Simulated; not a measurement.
# TaCl (triplet): correlated methods under varied settings

Aim: run TaCl (triplet) at one geometry under a spread of methods and options, and see what each costs and gives.

Program: an electronic-structure code, Gaussian basis. Level of theory: the settings change from run to run. These are calculated values, not measurements.

25 further runs of the same task are left out: 11 for a known fault of the program, 7 that didn't finish, 7 set aside as unsound or not needed.

**1. What is computed**

The geometry is a PBE0/def2-TZVP stationary point (not a proven minimum) of the parent state, kept for this charge and spin. No spin-orbit coupling is included. Elements past krypton take def2 core potentials.

2 atoms, charge 0, spin multiplicity 3.

Atoms are counted from 1 here; the program's logs count them from 0.

Bond lengths: Ta1–Cl2 2.292 Å.

**2. BCCD(T) on UHF/def2-mTZVP**

The input, in.yaml:

```yaml
crystal:
  periodic: [false, false, false]
  atoms:
    - {symbol: Ta, position_ang: [0.000000, 0.000000, 0.000000]}
    - {symbol: Cl, position_ang: [0.000000, 0.000000, 2.292200]}
basis:
  gaussian: {orbitals: def2-mTZVP}
magnetization: {spin_polarized: true, initial_magnetization: 2}
hamiltonian: {pseudopotentials: {relativity: scalar}}
correlation: {method: bccd_t, electrons: outside_noble_gas}
scf: {lower_state_search: off}
```

Started as:

```
$ dft run in.yaml --threads 1 --pin off --events-out ev --progress --plain --max-ram 2393MiB
```

The log of the run, cut to the lines that bear on the results:

```text
Functional definition: HF
  name "HF"
  cite "Fock, Z. Phys. 61, 126 (1930) doi:10.1007/BF01340294"
  parent pbe
[...]
620 factors; integrals over basis functions are off by at most 3.4e-4 eV
[...]
mean field -14071.21364765 eV, -517.1075637400 hartree, gradient 1.5e-6 eV, S^2 2.765656; 0 other end points of the search recorded, 0 dependent functions left out
9 core orbitals not correlated: weight in the atoms' cores, before any rotation towards them, 0.996 or more for the frozen orbitals, at most 0.003 for the correlated occupied ones
reference -14071.21364765 eV, -517.1075637400 hartree; 7, 5 occupied and 42, 44 virtual orbitals, 620 factors
second order -4.90650866 eV of doubles, -0.00000000 eV of singles
cycle   1  -5.27413494 eV  change   -3.7e-1 eV  update   8.7e-2
[...]
cycle  21  -5.70616386 eV  change   -7.9e-6 eV  update   8.8e-6
perturbative correction -0.24428338 eV, -0.0089772487 hartree
Total energy: -14077.16409489 eV, -517.3262386427 hartree
Relativity: scalar
Checks for a lower state left out: stability, starts, cluster_reference, orbital_swaps, neighbouring_geometries, increment
```

Run time: 8 s. Hardware: 1 thread of AMD EPYC, shared host.

From the report: ⟨S²⟩ of the determinant 2.766 (pure triplet: 2.00); correlation -5.9504 eV; largest double amplitude 0.12. The determinant is far from a pure spin state, so its energy mixes those of several spin states (harmless only where they are near-degenerate, as at dissociation).

**3. CASSCF(10,6)/def2-SVP**

The input, in.yaml:

```yaml
crystal:
  periodic: [false, false, false]
  atoms:
    - {symbol: Ta, position_ang: [0.000000, 0.000000, 0.000000]}
    - {symbol: Cl, position_ang: [0.000000, 0.000000, 2.292200]}
basis:
  gaussian: {orbitals: def2-SVP}
magnetization: {spin_polarized: false, initial_magnetization: 2}
correlation: {active_space: {window: {electrons: 10, orbitals: 6}}}
output: {forces: true}
```

Launched as before.

The log of the run, cut to the lines that bear on the results:

```text
Functional definition: HF
  name "HF"
  cite "Fock, Z. Phys. 61, 126 (1930) doi:10.1007/BF01340294"
  parent pbe
[...]
475 factors; integrals over basis functions are off by at most 1.2e-3 eV
[...]
mean field -14032.85974872 eV, -515.6980839516 hartree, gradient 8.1e-6 eV, S^2 2.000000; 23 other end points of the search recorded, 0 dependent functions left out
reference -14032.85974872 eV, -515.6980839516 hartree; 16, 14 occupied and 34, 36 virtual orbitals, 475 factors
state -14032.87176001 eV, -515.6985253581 hartree
the orbitals are reached from a further start. From the first start the search ends at -14032.87135618 eV, -515.6985105177 hartree
[...]
Total energy: -14032.87176001 eV, -515.6985253581 hartree
Atom 0 at     0.000000     0.000000     0.000000 Å, force    -0.000000    -0.000000    -0.595996 eV/Å
Atom 1 at     0.000000     0.000000     2.292200 Å, force     0.000000     0.000000     0.595996 eV/Å
Dipole moment:     0.000000     0.000000    -0.587323 e Å
```

Wall time 54 s (1 thread of AMD EPYC, shared host).

From the report: 36 determinants; active occupations 2.00, 2.00, 2.00, 2.00, 1.00, 1.00.

**4. BCCD on ROHF/def2-SVP**

in.yaml, as its differences from that of step 3:

```diff
@@ -8,3 +8,2 @@
 magnetization: {spin_polarized: false, initial_magnetization: 2}
-correlation: {active_space: {window: {electrons: 10, orbitals: 6}}}
-output: {forces: true}
+correlation: {method: bccd, electrons: outside_noble_gas}
```

Launched as before.

The log of the run, cut to the lines that bear on the results:

```text
Functional definition: HF
  name "HF"
  cite "Fock, Z. Phys. 61, 126 (1930) doi:10.1007/BF01340294"
  parent pbe
[...]
475 factors; integrals over basis functions are off by at most 1.2e-3 eV
[...]
mean field -14032.85974872 eV, -515.6980839516 hartree, gradient 8.1e-6 eV, S^2 2.000000; 37 other end points of the search recorded, 0 dependent functions left out
[...]
determinant -14032.85974872 eV, -515.6980839516 hartree, with singles and doubles -14039.06591125 eV, -515.9261562177 hartree
determinant -14032.78789001 eV, -515.6954431926 hartree, with singles and doubles -14038.98455684 eV, -515.9231664983 hartree
determinant -14032.73179812 eV, -515.6933818535 hartree, with singles and doubles -14038.98041103 eV, -515.9230141427 hartree
determinant -14032.73179812 eV, -515.6933818535 hartree, with singles and doubles -14038.98041091 eV, -515.9230141383 hartree
[...]
determinant -14032.50411671 eV, -515.6850147163 hartree, with singles and doubles -14039.07926691 eV, -515.9266470291 hartree
determinant -14032.50411671 eV, -515.6850147163 hartree, with singles and doubles -14039.05743944 eV, -515.9258448846 hartree
determinant -14032.50411671 eV, -515.6850147163 hartree, with singles and doubles -14039.07926668 eV, -515.9266470209 hartree
unrestricted determinant -14033.27897435 eV, -515.7134902092 hartree, S^2 2.6901
9 core orbitals not correlated: weight in the atoms' cores, before any rotation towards them, 0.996 or more for the frozen orbitals, at most 0.003 for the correlated occupied ones
reference -14032.85974872 eV, -515.6980839516 hartree; 7, 5 occupied and 34, 36 virtual orbitals, 475 factors
second order -5.50987535 eV of doubles, -0.02656503 eV of singles
cycle   1  -6.22130094 eV  change    1.3e-2 eV  update   1.8e-2
[...]
cycle  25  -6.22782388 eV  change   -2.1e-6 eV  update   5.8e-6
Total energy: -14039.08757261 eV, -515.9269522579 hartree
```

It took 82 s on 1 thread of AMD EPYC, shared host.

From the report: correlation -6.2278 eV; largest double amplitude 0.09.

**5. The runs in one table**

| level | correlated | functions | energy (eV) | time |
| --- | --- | --- | --- | --- |
| BCCD(T) on UHF/def2-mTZVP (relativity set) | outside noble gas | 58 | -14077.1641 | 8 s |
| CASSCF(10,6)/def2-SVP |  | 50 | -14032.8718 | 54 s |
| BCCD on ROHF/def2-SVP | outside noble gas | 50 | -14039.0876 | 82 s |

**6. Summary of results**

| quantity | value |
| --- | --- |
| runs | 3 |
| quickest | BCCD(T) on UHF/def2-mTZVP (relativity set), 8 s |
| slowest | BCCD on ROHF/def2-SVP, 82 s |

In words: Total energies in different bases, with other cores or another treatment of relativity can't be set against each other. BCCD on ROHF/def2-SVP took 10 times as long as BCCD(T) on UHF/def2-mTZVP (relativity set); the jobs differ in more than the method.
